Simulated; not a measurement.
# P2O5: a trial structure relaxed

Aim: relax P2O5 from this start, structure listed in a database for this formula (Pnma, No. 62), and see where it ends.

Computed with an electronic-structure code (DFT PBE, scalar-relativistic, plane waves, PAW, unless a step's input says otherwise).

**1. The system as given**

The structure is orthorhombic, space group Pnma (No. 62). Conventional cell: a = 9.192 Å, b = 4.890 Å, c = 7.207 Å, α = 90.00°, β = 90.00°, γ = 90.00°. Around P (site symmetry m) lie 4 O at 1.44 to 1.57 Å. P (site symmetry m) has 4 O at 1.45 to 1.57 Å as nearest neighbours. O (site symmetry m) has 2 P at 1.57 Å as nearest neighbours. Around O (site symmetry m) lie 1 P at 1.44 Å. O (site symmetry m) has 1 P at 1.45 Å as nearest neighbours. O (site symmetry 1) is surrounded by 2 P at 1.56 to 1.57 Å.

As a file:

```cif
data_structure
_symmetry_space_group_name_H-M 'Pnma'
_symmetry_Int_Tables_number 62
_cell_length_a 9.1916
_cell_length_b 4.8900
_cell_length_c 7.2068
_cell_angle_alpha 90.000
_cell_angle_beta 90.000
_cell_angle_gamma 90.000
_cell_volume 323.92
loop_
_atom_site_label
_atom_site_type_symbol
_atom_site_symmetry_multiplicity
_atom_site_Wyckoff_symbol
_atom_site_fract_x
_atom_site_fract_y
_atom_site_fract_z
_atom_site_occupancy
P1 P 4 c 0.24540 0.25000 0.71472 1
P2 P 4 c 0.40160 0.25000 0.35022 1
O1 O 4 c 0.27878 0.25000 0.50075 1
O2 O 4 c 0.36450 0.25000 0.84456 1
O3 O 4 c 0.55232 0.25000 0.41038 1
O4 O 8 d 0.13898 0.99854 0.72362 1
```

**2. Probe: one point at the start**

File input.yaml:

```yaml
crystal:
  lattice:
    - [9.19159426, 0.0, 0.0]
    - [0.0, 4.88999163, 0.0]
    - [0.0, 0.0, 7.20676454]
  atoms:
    - { symbol: P, position: [0.24540189, 0.25, 0.71472182] }
    - { symbol: P, position: [0.75459811, 0.75, 0.28527818] }
    - { symbol: P, position: [0.25459811, 0.75, 0.21472182] }
    - { symbol: P, position: [0.74540189, 0.25, 0.78527818] }
    - { symbol: P, position: [0.4016039, 0.25, 0.35021565] }
    - { symbol: P, position: [0.5983961, 0.75, 0.64978435] }
    - { symbol: P, position: [0.0983961, 0.75, 0.85021565] }
    - { symbol: P, position: [0.9016039, 0.25, 0.14978435] }
    - { symbol: O, position: [0.27878196, 0.25, 0.50075015] }
    - { symbol: O, position: [0.72121804, 0.75, 0.49924985] }
    - { symbol: O, position: [0.22121804, 0.75, 0.00075015] }
    - { symbol: O, position: [0.77878196, 0.25, 0.99924985] }
    - { symbol: O, position: [0.36449643, 0.25, 0.84455925] }
    - { symbol: O, position: [0.63550357, 0.75, 0.15544075] }
    - { symbol: O, position: [0.13550357, 0.75, 0.34455925] }
    - { symbol: O, position: [0.86449643, 0.25, 0.65544075] }
    - { symbol: O, position: [0.55232307, 0.25, 0.41037825] }
    - { symbol: O, position: [0.44767693, 0.75, 0.58962175] }
    - { symbol: O, position: [0.94767693, 0.75, 0.91037825] }
    - { symbol: O, position: [0.05232307, 0.25, 0.08962175] }
    - { symbol: O, position: [0.1389772, 0.99853506, 0.72362422] }
    - { symbol: O, position: [0.8610228, 0.49853506, 0.27637578] }
    - { symbol: O, position: [0.3610228, 0.00146494, 0.22362422] }
    - { symbol: O, position: [0.6389772, 0.50146494, 0.77637578] }
    - { symbol: O, position: [0.8610228, 0.00146494, 0.27637578] }
    - { symbol: O, position: [0.1389772, 0.50146494, 0.72362422] }
    - { symbol: O, position: [0.6389772, 0.99853506, 0.77637578] }
    - { symbol: O, position: [0.3610228, 0.49853506, 0.22362422] }
basis:
  ecutwfc: 420
kpoints:
  mp_grid: { grid: [2, 4, 4] }
hamiltonian:
  xc: pbe
scf:
  occupations: { method: gaussian, width: 0.1 }
  lower_state_search: "off"
output:
  forces: true
  stress: true
  eigenvalues: true
```

On the command line:

```
$ dft run input.yaml --threads 1 --pin off --max-ram 2560MiB --backend cpu --events-out ev --progress --plain --runs-dir out
```

Log, shortened:

```text
[...]
SCF converged after 8 iterations
Free energy (F): -17398.006337 eV
[...]
E sigma→0 (E₀):  -17398.006337 eV
Fermi energy:    6.292245 eV
[...]
--- Forces (eV/Å), atoms counted from 1 ---
  atom   1  P      0.03503670     0.00000000     0.00961142
  atom   2  P     -0.03503670     0.00000000    -0.00961142
  atom   3  P     -0.03503670     0.00000000     0.00961142
  atom   4  P      0.03503670     0.00000000    -0.00961142
  atom   5  P     -0.03043919     0.00000000     0.13014737
  atom   6  P      0.03043919     0.00000000    -0.13014737
  atom   7  P      0.03043919     0.00000000     0.13014737
  atom   8  P     -0.03043919     0.00000000    -0.13014737
[...]
--- Stress (GPa, compression-positive) ---
       10.291642       0.000000       0.000000
        0.000000       8.182894       0.000000
        0.000000       0.000000       9.079605
  P = ⅓ Tr σ = 9.1847 GPa (91.847 kbar)
--- Band table (eV; the first three rows and the last of 18) ---
[...]
```

Run time: 32 s. Hardware: 1 thread of Intel Xeon 6975P-C (Granite Rapids), shared host; peak memory 0.88 GiB.

Read-out: pressure 9.2 GPa, largest force 1.05 eV/Å, gap on this mesh 5.56 eV. Stress or forces are large, so a loose relaxation on a coarse mesh comes first.

**3. Coarse relaxation**

Changes to input.yaml since step 2:

```diff
@@ -47 +47,6 @@
   eigenvalues: true
+relax:
+  adjacent_minimum: "off"
+  f_tol: 0.04
+  max_steps: 70
+  cell: { stress_tol: 0.4 }
```

On the command line:

```
$ dft run input.yaml --threads 1 --pin off --max-ram 2560MiB --backend cpu --events-out ev --progress --plain --runs-dir out
```

Log:

```text
Warning: RAYON_NUM_THREADS=1 ignored (pool sized by the plan → 1); use --threads N
Engine: dft, x86_64-unknown-linux-gnu
Pseudopotentials: kind: paw
Pseudopotential: P, paw, valence charge 5, recommended cutoff 420 eV (normal), P.paw
Pseudopotential: O, paw, valence charge 6, recommended cutoff 420 eV (normal), O.paw
Functional definition: PBE
  parameter kappa = 0.804
  parameter beta = 0.06672455060314922
  exchange = pbe_x(kappa = kappa, mu = beta*pi^2/3)
  correlation = pbe_c(beta = beta)
Crystal: 28 atoms, lattice volume = 323.921 Å³
Basis set: ecut = 420 eV, 6343 PW (Γ), exchange–correlation on 128×72×100 points (8 copies of the dense FFT grid, shifted against one another)
Bands: 108, of which v1, the nominal top of the filled ones, is band 80 counted from 1 (79 counted from 0)
Symmetry: 8 space group operations
Space group: Pnma (ITA 62), of the structure as read, at distance tolerance 6.9e-5 Å
k-points: 18 of 32
Non-local potential: P, projectors of the file, l = 0: 2, l = 1: 2, l = 2: 2
Non-local potential: O, projectors of the file, l = 0: 2, l = 1: 2, l = 2: 1
PAW form: soft (Blöchl's): semilocal exchange-correlation on the pseudo side does not see the compensation charge
PAW one-centre angular grid: P, 110 points (default); XC on 64 Gauss nodes
PAW one-centre angular grid: O, 110 points (default); XC on 64 Gauss nodes
Initial density: superposition of atomic densities (neutral atoms: chi_scale 0, normalization atom), corrected by the library's trained network
Initial wavefunctions: pseudopotential atomic-orbital guess
Functional: x = pbe(κ = 0.804, μ = 0.2195149727645171), c = pbe(β = 0.06672455060314922)
SCF iter   1: F=—  HF=-17398.000678 eV  |F-HF|=—  |Δ(HF+E_count)|=         —  Δρ=3.80e-3  dr2=3.47e-2  ethr=1.77e-3  ⟨swp⟩=7.8  Hψ=10842  notcnv=0  defer=78
preconditioner: auto → Resta (q_TF=auto, 2.426 Å⁻¹)  ε∞=3.3  [insulator: Δε(μ)=5.596 eV  Ē_g=17.187 eV  σ=0.100 eV  W_gap=1.00  n_scr=76 (ndim 8)  ℏωp=26.1 eV  f_vac=0.096  D(μ)=0.00/eV (n_scr^D=0)  ε∞_Penn≈3.3]
SCF iter   2: F=—  HF=-17398.004579 eV  |F-HF|=—  |Δ(HF+E_count)|=   3.90e-3  Δρ=1.91e-3  dr2=5.80e-3  ethr=2.17e-5  ⟨swp⟩=2.9  Hψ=3550  notcnv=0  defer=94
SCF iter   3: F=—  HF=-17398.006315 eV  |F-HF|=—  |Δ(HF+E_count)|=   1.74e-3  Δρ=8.48e-4  dr2=1.86e-3  ethr=3.63e-6  ⟨swp⟩=2.2  Hψ=2696  notcnv=0  defer=94
SCF iter   4: F=—  HF=-17398.006939 eV  |F-HF|=—  |Δ(HF+E_count)|=   6.24e-4  Δρ=2.12e-4  dr2=1.23e-4  ethr=1.17e-6  ⟨swp⟩=3.1  Hψ=2817  notcnv=0  defer=94
SCF iter   5: F=—  HF=-17398.006927 eV  |F-HF|=—  |Δ(HF+E_count)|=   1.18e-5  Δρ=9.12e-5  dr2=2.48e-5  ethr=7.67e-8  ⟨swp⟩=2.6  Hψ=2798  notcnv=0  defer=94
SCF iter   6: F=—  HF=-17398.006338 eV  |F-HF|=—  |Δ(HF+E_count)|=   5.89e-4  Δρ=5.47e-5  dr2=6.91e-6  ethr=1.55e-8  ⟨swp⟩=2.9  Hψ=2820  notcnv=0  defer=94
SCF iter   7: F=—  HF=-17398.006337 eV  |F-HF|=—  |Δ(HF+E_count)|=   1.20e-6  Δρ=1.23e-5  dr2=3.04e-7  ethr=4.32e-9  ⟨swp⟩=2.3  Hψ=2791  notcnv=0  defer=94
SCF iter   8: F=-17398.006337 eV  HF=-17398.006337 eV  |F-HF|=8.67e-9  |Δ(HF+E_count)|=   1.54e-7  Δρ=4.27e-6  dr2=4.85e-8  ethr=6.25e-11  ⟨swp⟩=16.3  Hψ=11569  notcnv=0
SCF 1 converged in 8 iterations: F = -17398.006337 eV  dr2 = 4.85e-8
relax step   1: F+E_penalty+E_count = -17398.00633666 eV  Δ(F+E_penalty+E_count) = +0.000e0 eV  max|allowed force component| = 8.516e-1 eV/Å  Δτ_max = 0.0000 Å  P = +9.185 GPa  Ω = 323.921 Å³  (8 SCF iters, dr2 threshold 1.00e-7 eV, accepted)
[... from here on, the SCF cycles and remarks between the steps are left out ...]
relax step   2: F+E_penalty+E_count = -17398.22060840 eV  Δ(F+E_penalty+E_count) = -2.143e-1 eV  max|allowed force component| = 5.413e-1 eV/Å  Δτ_max = 0.1317 Å  P = +4.180 GPa  Ω = 346.160 Å³  energy of the carried Pulay correction = -9.686e-2 eV  (8 SCF iters, dr2 threshold 2.80e-6 eV, accepted)
relax step   3: F+E_penalty+E_count = -17398.31126745 eV  Δ(F+E_penalty+E_count) = -9.066e-2 eV  max|allowed force component| = 3.235e-1 eV/Å  Δτ_max = 0.0240 Å  P = +2.392 GPa  Ω = 347.014 Å³  energy of the carried Pulay correction = -1.005e-1 eV  (6 SCF iters, dr2 threshold 2.80e-6 eV, accepted)
relax step   4: F+E_penalty+E_count = -17398.36136225 eV  Δ(F+E_penalty+E_count) = -5.009e-2 eV  max|allowed force component| = 2.589e-1 eV/Å  Δτ_max = 0.0318 Å  P = +0.145 GPa  Ω = 347.683 Å³  energy of the carried Pulay correction = -1.033e-1 eV  (6 SCF iters, dr2 threshold 2.80e-6 eV, accepted)
relax step   5: F+E_penalty+E_count = -17398.34732650 eV  Δ(F+E_penalty+E_count) = +1.404e-2 eV  max|allowed force component| = 8.124e-1 eV/Å  Δτ_max = 0.0361 Å  P = +0.232 GPa  Ω = 345.748 Å³  energy of the carried Pulay correction = -9.512e-2 eV  (6 SCF iters, dr2 threshold 2.80e-6 eV, rejected (line search))
relax step   6: F+E_penalty+E_count = -17398.38251130 eV  Δ(F+E_penalty+E_count) = -2.115e-2 eV  max|allowed force component| = 4.097e-2 eV/Å  Δτ_max = 0.0167 Å  P = -0.004 GPa  Ω = 346.587 Å³  energy of the carried Pulay correction = -9.866e-2 eV  (8 SCF iters, accepted)
relax step   7: F+E_penalty+E_count = -17398.38845708 eV  Δ(F+E_penalty+E_count) = -5.946e-3 eV  max|allowed force component| = 2.112e-2 eV/Å  Δτ_max = 0.0293 Å  P = -0.018 GPa  Ω = 345.807 Å³  energy of the carried Pulay correction = -9.537e-2 eV  (8 SCF iters, dr2 threshold 1.05e-7 eV, accepted)
relax step   8: F+E_penalty+E_count = -17398.53388670 eV  Δ(F+E_penalty+E_count) = -1.454e-1 eV  max|allowed force component| = 2.103e-2 eV/Å  Δτ_max = 0.0000 Å  P = +0.708 GPa  Ω = 345.807 Å³  stress off target by 8.39e-1 GPa  SCF on the basis re-selected at this cell (its energy is not comparable with the rows above)  (6 SCF iters)
relax step   9: F+E_penalty+E_count = -17398.53006940 eV  Δ(F+E_penalty+E_count) = +3.817e-3 eV  max|allowed force component| = 3.183e-2 eV/Å  Δτ_max = 0.0252 Å  P = +0.261 GPa  Ω = 350.775 Å³  energy of the carried Pulay correction = -2.221e-2 eV  (7 SCF iters, dr2 threshold 1.76e-6 eV, accepted)
relax step  10: F+E_penalty+E_count = -17398.55311206 eV  Δ(F+E_penalty+E_count) = -2.304e-2 eV  max|allowed force component| = 3.212e-2 eV/Å  Δτ_max = 0.0000 Å  P = +0.304 GPa  Ω = 350.775 Å³  stress off target by 4.09e-1 GPa  SCF on the basis re-selected at this cell (its energy is not comparable with the rows above)  (5 SCF iters)
relax step  11: F+E_penalty+E_count = -17398.53999234 eV  Δ(F+E_penalty+E_count) = +1.312e-2 eV  max|allowed force component| = 5.834e-2 eV/Å  Δτ_max = 0.0323 Å  P = +0.006 GPa  Ω = 355.444 Å³  energy of the carried Pulay correction = -2.076e-2 eV  (8 SCF iters, dr2 threshold 4.18e-7 eV, accepted)
relax step  12: F+E_penalty+E_count = -17398.53792347 eV  Δ(F+E_penalty+E_count) = +2.069e-3 eV  max|allowed force component| = 1.939e-2 eV/Å  Δτ_max = 0.0105 Å  P = +0.043 GPa  Ω = 356.016 Å³  energy of the carried Pulay correction = -2.347e-2 eV  (6 SCF iters, dr2 threshold 2.13e-7 eV, accepted)
relax step  13: F+E_penalty+E_count = -17398.56318728 eV  Δ(F+E_penalty+E_count) = -2.526e-2 eV  max|allowed force component| = 1.916e-2 eV/Å  Δτ_max = 0.0000 Å  P = +0.073 GPa  Ω = 356.016 Å³  stress off target by 1.60e-1 GPa  SCF on the basis re-selected at this cell (its energy is not comparable with the rows above)  (5 SCF iters)
basis re-selected at this cell: Δ(F+E_penalty+E_count) = -2.526e-2 eV, ΔP = +0.031 GPa vs the last step (what re-selecting the basis moved, of the pressure what is left beyond the Pulay correction that the steps carried, after the strain that the cell walked since its last selection, with what the two solves' SCF thresholds leave and, on support functions, any second-order correction that the steps lacked; it is no measure of the basis error at this ecutwfc). This SCF's stress stands 1.60e-1 GPa from its target on what of the cell is left free (relax.cell.stress_tol is 4.00e-1 GPa) and its largest allowed force component is 1.92e-2 eV/Å (relax.f_tol is 4.00e-2 eV/Å): within both
SCF converged after 5 iterations
Free energy (F): -17398.563187 eV
Harris-Foulkes:  -17398.563187 eV  (|F-HF|=4.93e-9)
Internal energy: -17398.563187 eV  (E = F + TS)
E sigma→0 (E₀):  -17398.563187 eV
Fermi energy:    4.975353 eV
--- Per-component energies (eV) ---
  E_band       = -855.060777
  E_kinetic    = 4165.195919
  E_local      = -10509.600733  (includes V_loc(G=0)·N_el)
  E_nonlocal   = 1202.818950
  E_hartree    = 3728.025293
  E_xc         = -1977.765702
  E_vxc        = -2382.338008  (∫ρ·V_xc dr)
  E_paw        = -7725.607042  (= ΣΔE_a)
  E_vpaw       = -787.239967  (= ΣTr[D̂ρ^β])
  E_aug_tail   = 0.050101  (compensation charges beyond the density's cutoff)
  E_ewald      = -6281.679972
  E_smearing   = -0.000000  (= −TS)
  E_closure    = 0.000000  (closes the sum)
  Σ components = -17398.563187   (vs F -17398.563187, Δ=0.00e0)
--- Forces (eV/Å), atoms counted from 1 ---
  atom   1  P     -0.00930750     0.00000000     0.01229289
  atom   2  P      0.00930750     0.00000000    -0.01229289
  atom   3  P      0.00930750     0.00000000     0.01229289
  atom   4  P     -0.00930750     0.00000000    -0.01229289
  atom   5  P     -0.01787072     0.00000000    -0.00900867
  atom   6  P      0.01787072     0.00000000     0.00900867
  atom   7  P      0.01787072     0.00000000    -0.00900867
  atom   8  P     -0.01787072     0.00000000     0.00900867
  atom   9  O      0.00456755     0.00000000    -0.01699386
  atom  10  O     -0.00456755     0.00000000     0.01699386
  atom  11  O     -0.00456755     0.00000000    -0.01699386
  atom  12  O      0.00456755     0.00000000     0.01699386
  atom  13  O      0.00111356     0.00000000    -0.00108943
  atom  14  O     -0.00111356     0.00000000     0.00108943
  atom  15  O     -0.00111356     0.00000000    -0.00108943
  atom  16  O      0.00111356     0.00000000     0.00108943
  atom  17  O      0.01915604     0.00000000     0.00018382
  atom  18  O     -0.01915604     0.00000000    -0.00018382
  atom  19  O     -0.01915604     0.00000000     0.00018382
  atom  20  O      0.01915604     0.00000000    -0.00018382
  atom  21  O      0.00307675     0.00409617     0.00244284
  atom  22  O     -0.00307675     0.00409617    -0.00244284
  atom  23  O     -0.00307675    -0.00409617     0.00244284
  atom  24  O      0.00307675    -0.00409617    -0.00244284
  atom  25  O     -0.00307675    -0.00409617    -0.00244284
  atom  26  O      0.00307675    -0.00409617     0.00244284
  atom  27  O      0.00307675     0.00409617    -0.00244284
  atom  28  O     -0.00307675     0.00409617     0.00244284
  max |Σ_I F_I| component: 1.26e-17 eV/Å
--- Stress (GPa, compression-positive) ---
        0.159501       0.000000       0.000000
        0.000000       0.003025       0.000000
        0.000000       0.000000       0.057402
  P = ⅓ Tr σ = 0.0733 GPa (0.733 kbar)
--- Band table (eV; the first three rows and the last of 18) ---
  k-point 0: bands = ["-19.7747", "-19.7170", "-19.0409", "-19.0391", "-18.3086", "-18.2647", "-16.9556", "-16.9486", "-16.9442", "-16.9426", "-16.9190", "-16.9190", "-15.7015", "-15.6388", "-15.4167", "-15.2137", "-15.0360", "-15.0231", "-14.9923", "-14.8817", "-10.4432", "-10.4149", "-8.8853", "-8.8463", "-7.1882", "-7.1787", "-5.8558", "-5.8098", "-5.6856", "-5.5763", "-5.3427", "-5.3354", "-3.1552", "-2.7486", "-2.6428", "-2.5052", "-2.3431", "-2.3375", "-2.1130", "-2.0662", "-1.9385", "-1.8733", "-1.8194", "-1.7807", "-1.2278", "-1.1499", "-1.1161", "-1.0751", "-0.7254", "-0.6042", "-0.5314", "-0.5189", "-0.2868", "-0.2755", "-0.1841", "-0.1471", "0.0663", "0.1281", "0.2084", "0.3650", "0.4426", "0.5809", "0.6993", "0.8555", "1.2715", "1.4606", "1.4869", "1.5808", "1.7060", "1.7661", "1.7663", "1.8166", "1.9623", "1.9968", "2.0212", "2.1094", "2.1392", "2.2056", "2.4358", "2.5565", "7.3891", "7.8387", "8.9366", "9.0433", "9.6303", "9.8578", "10.1025", "10.1168", "10.1901", "10.4455", "10.6644", "10.7046", "10.7602", "11.2966", "11.3085", "11.5770", "11.6643", "11.6987", "11.8370", "11.9819", "12.0990", "12.4314", "12.4575", "12.6414", "12.7867", "13.0535", "13.1084", "13.1505"]
[... 3 lines left out ...]
--- Relaxed structure (10 steps of the walk, 9 accepted, 3 SCFs on fresh bases) ---
  F+E_penalty+E_count = -17398.56318728 eV   max|allowed force component| = 1.916e-2 eV/Å   (the final SCF, on the basis selected at the relaxed cell)
  cell:  # Å, volume = 356.0155 Å³
    - [9.691358303973285, 0.0, 0.0]
    - [0.0, 4.950155343332862, 0.0]
    - [0.0, 0.0, 7.421051492806811]
  atoms:
    - { symbol: P, position: [0.24985077812199807, 0.25, 0.7147629354629317] }
    - { symbol: P, position: [0.7501492218780017, 0.75, 0.2852370645370682] }
    - { symbol: P, position: [0.2501492218780019, 0.75, 0.2147629354629317] }
    - { symbol: P, position: [0.7498507781219982, 0.25, 0.7852370645370685] }
    - { symbol: P, position: [0.3932852572723715, 0.25, 0.3518103390224867] }
    - { symbol: P, position: [0.6067147427276284, 0.75, 0.6481896609775135] }
    - { symbol: P, position: [0.1067147427276284, 0.75, 0.8518103390224866] }
    - { symbol: P, position: [0.8932852572723715, 0.25, 0.14818966097751332] }
    - { symbol: O, position: [0.2754662410546316, 0.25, 0.5014962110166292] }
    - { symbol: O, position: [0.7245337589453683, 0.75, 0.4985037889833708] }
    - { symbol: O, position: [0.22453375894536834, 0.75, 0.0014962110166292233] }
    - { symbol: O, position: [0.7754662410546315, 0.25, 0.998503788983371] }
    - { symbol: O, position: [0.36675722979834463, 0.25, 0.8378561367079997] }
    - { symbol: O, position: [0.6332427702016553, 0.75, 0.16214386329200042] }
    - { symbol: O, position: [0.1332427702016553, 0.75, 0.3378561367079996] }
    - { symbol: O, position: [0.8667572297983446, 0.25, 0.6621438632920003] }
    - { symbol: O, position: [0.5381758280007569, 0.25, 0.40665695999728524] }
    - { symbol: O, position: [0.4618241719992431, 0.75, 0.593343040002715] }
    - { symbol: O, position: [0.9618241719992429, 0.75, 0.9066569599972852] }
    - { symbol: O, position: [0.03817582800075699, 0.25, 0.09334304000271486] }
    - { symbol: O, position: [0.1466606013517622, 0.9985494444097639, 0.725639249655559] }
    - { symbol: O, position: [0.8533393986482377, 0.4985494444097637, 0.27436075034444135] }
    - { symbol: O, position: [0.3533393986482377, 0.0014505555902364438, 0.22563924965555868] }
    - { symbol: O, position: [0.6466606013517622, 0.5014505555902363, 0.7743607503444411] }
    - { symbol: O, position: [0.8533393986482377, 0.0014505555902364438, 0.27436075034444135] }
    - { symbol: O, position: [0.1466606013517622, 0.5014505555902363, 0.725639249655559] }
    - { symbol: O, position: [0.6466606013517622, 0.9985494444097639, 0.7743607503444411] }
    - { symbol: O, position: [0.3533393986482377, 0.4985494444097637, 0.22563924965555868] }
```

Wall time 7.9 min (1 thread of Intel Xeon 6975P-C (Granite Rapids), shared host); peak memory 0.95 GiB.

Relaxation path:

```csv
step,E - E(step 1) (eV/cell),largest force component (eV/Å),pressure (GPa),volume (Å³)
1,0.0000,0.8516,9.18,323.92
2,-0.2143,0.5413,4.18,346.16
3,-0.3049,0.3235,2.39,347.01
4,-0.3550,0.2589,0.14,347.68
5,-0.3410,0.8124,0.23,345.75
6,-0.3762,0.0410,0.00,346.59
7,-0.3821,0.0211,-0.02,345.81
8,-0.5276,0.0210,0.71,345.81
9,-0.5237,0.0318,0.26,350.78
10,-0.5468,0.0321,0.30,350.78
11,-0.5337,0.0583,0.01,355.44
12,-0.5316,0.0194,0.04,356.02
13,-0.5569,0.0192,0.07,356.02
```

Step 1 is the start. Steps 8, 10, 13 each repeat the geometry before them on a plane-wave basis chosen anew, so the energy can jump there without any move. Step 5 was tried and not accepted. The walk judges its steps with a correction for the finite basis (Pulay term) that this column leaves out, so accepted steps can climb here and lower ones be refused.

|  | before | after | change |
| --- | --- | --- | --- |
| a (Å) | 9.192 | 9.691 | +5.4 % |
| b (Å) | 4.890 | 4.950 | +1.2 % |
| c (Å) | 7.207 | 7.421 | +3.0 % |
| volume (Å³/atom) | 11.57 | 12.71 | +9.9 % |
| shortest distance (Å) | 1.440 | 1.455 | +1.1 % |
| space group (0.01 Å) | Pnma | Pnma | same |

The end holds layers, chains or molecules that no bond joins, and this functional has no dispersion term, so the space between them comes out too large.

The run keeps the 8 symmetry operations of the start, so it could not have lowered the symmetry.

[end of part 1 of 2]
